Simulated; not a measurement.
Runs of the program on TaTiCN. Symmetry: R3m, No. 160, trigonal system. The conventional cell has a = 3.093 Å, b = 3.093 Å, c = 15.254 Å, α = 90.00°, β = 90.00°, γ = 120.00°. Ta (site symmetry 3m) is surrounded by 3 C at 2.18 Å and 3 N at 2.23 Å. Around Ti (site symmetry 3m) lie 3 C at 2.14 Å and 3 N at 2.23 Å. Around N (site symmetry 3m) lie 3 Ti at 2.23 Å and 3 Ta at 2.23 Å. C (site symmetry 3m) is surrounded by 3 Ti at 2.14 Å and 3 Ta at 2.18 Å. The cell comes from a database or a generator and needn't be the stable form of this composition.

```csv
task,level,potentials or basis,k mesh,cutoff (eV),smearing,basis error allowed,mesh quality,gap on the mesh (eV),pressure (GPa),V0 of scaled cells (Å³/atom),B0 (GPa),largest force (eV/Å)
band structure,PBEsol,"all-electron LAPW, scalar-relativistic",10 × 10 × 10,322,fermi-dirac 0.05 eV,0.002 eV/atom,not flagged,-,-8.9,-,-,0.11
band structure,PBEsol,"all-electron LAPW, non-relativistic",10 × 10 × 10,319,fermi-dirac 0.05 eV,0.002 eV/atom,not flagged,-,-0.4,-,-,(c)
equation of state,LDA,"all-electron LAPW, scalar-relativistic",10 × 10 × 10,-,fermi-dirac 0.05 eV,0.002 eV/atom,not flagged,-,-,(b),332,-
equation of state,PBEsol,"all-electron LAPW, scalar-relativistic",10 × 10 × 10,-,fermi-dirac 0.05 eV,0.001 eV/atom,not flagged,-,-,10.22,315,-
single point,PBEsol,"all-electron LAPW, scalar-relativistic",6 × 6 × 6,322,fermi-dirac 0.03 eV,0.002 eV/atom,coarse,none,-8.9,-,-,(a)
band structure,PBEsol,"all-electron LAPW, inner shells corrected to Dirac's equation",10 × 10 × 10,322,fermi-dirac 0.05 eV,0.002 eV/atom,not flagged,-,-8.9,-,-,0.11
single point,PBEsol,"all-electron LAPW, scalar-relativistic",10 × 10 × 10,350,fermi-dirac 0.05 eV,0.001 eV/atom,not flagged,none,-8.9,-,-,0.11
band structure,PBEsol,all-electron PAW datasets made for the crystal,10 × 10 × 10,460,fermi-dirac 0.05 eV,-,not flagged,-,-8.9,-,-,0.11
band structure,LDA,"all-electron LAPW, scalar-relativistic",10 × 10 × 10,322,fermi-dirac 0.05 eV,0.002 eV/atom,not flagged,-,-15.0,-,-,0.11
```

Alike in all rows: no spin polarisation; cell as given.

Task: Estimate the missing entries.

Result: (a) 0.18; (b) 10.02; (c) 0.79.

Caveats: some runs use coarse meshes; the cell was scaled at fixed shape and fractional positions, which overstates the stiffness of a crystal with free parameters, most of all of layers and chains (some runs); relativity is left out, which matters for the heavier elements (some runs); the k mesh is thin for a metal, which can move the energy by tens of meV per atom (some runs).

A k mesh can miss the band edges, and the runs leave out spin-orbit coupling on Ta.

A gap of «none» marks a metal or a gap under the smearing width.

Not every run made on this cell is shown here.

Wall-clock times with 4 atoms in the input: LDA band structure, 86 s; PBEsol single point (2 runs), 65 s to 1.9 min each; PBEsol band structure (4 runs), 78 to 96 s each; LDA equation of state, 10 min; PBEsol equation of state, 12 min. They ran on 2 threads of various AMD EPYC and Arm Neoverse processors. This isn't a like-for-like benchmark. The hosts were shared, and the program was a development build.
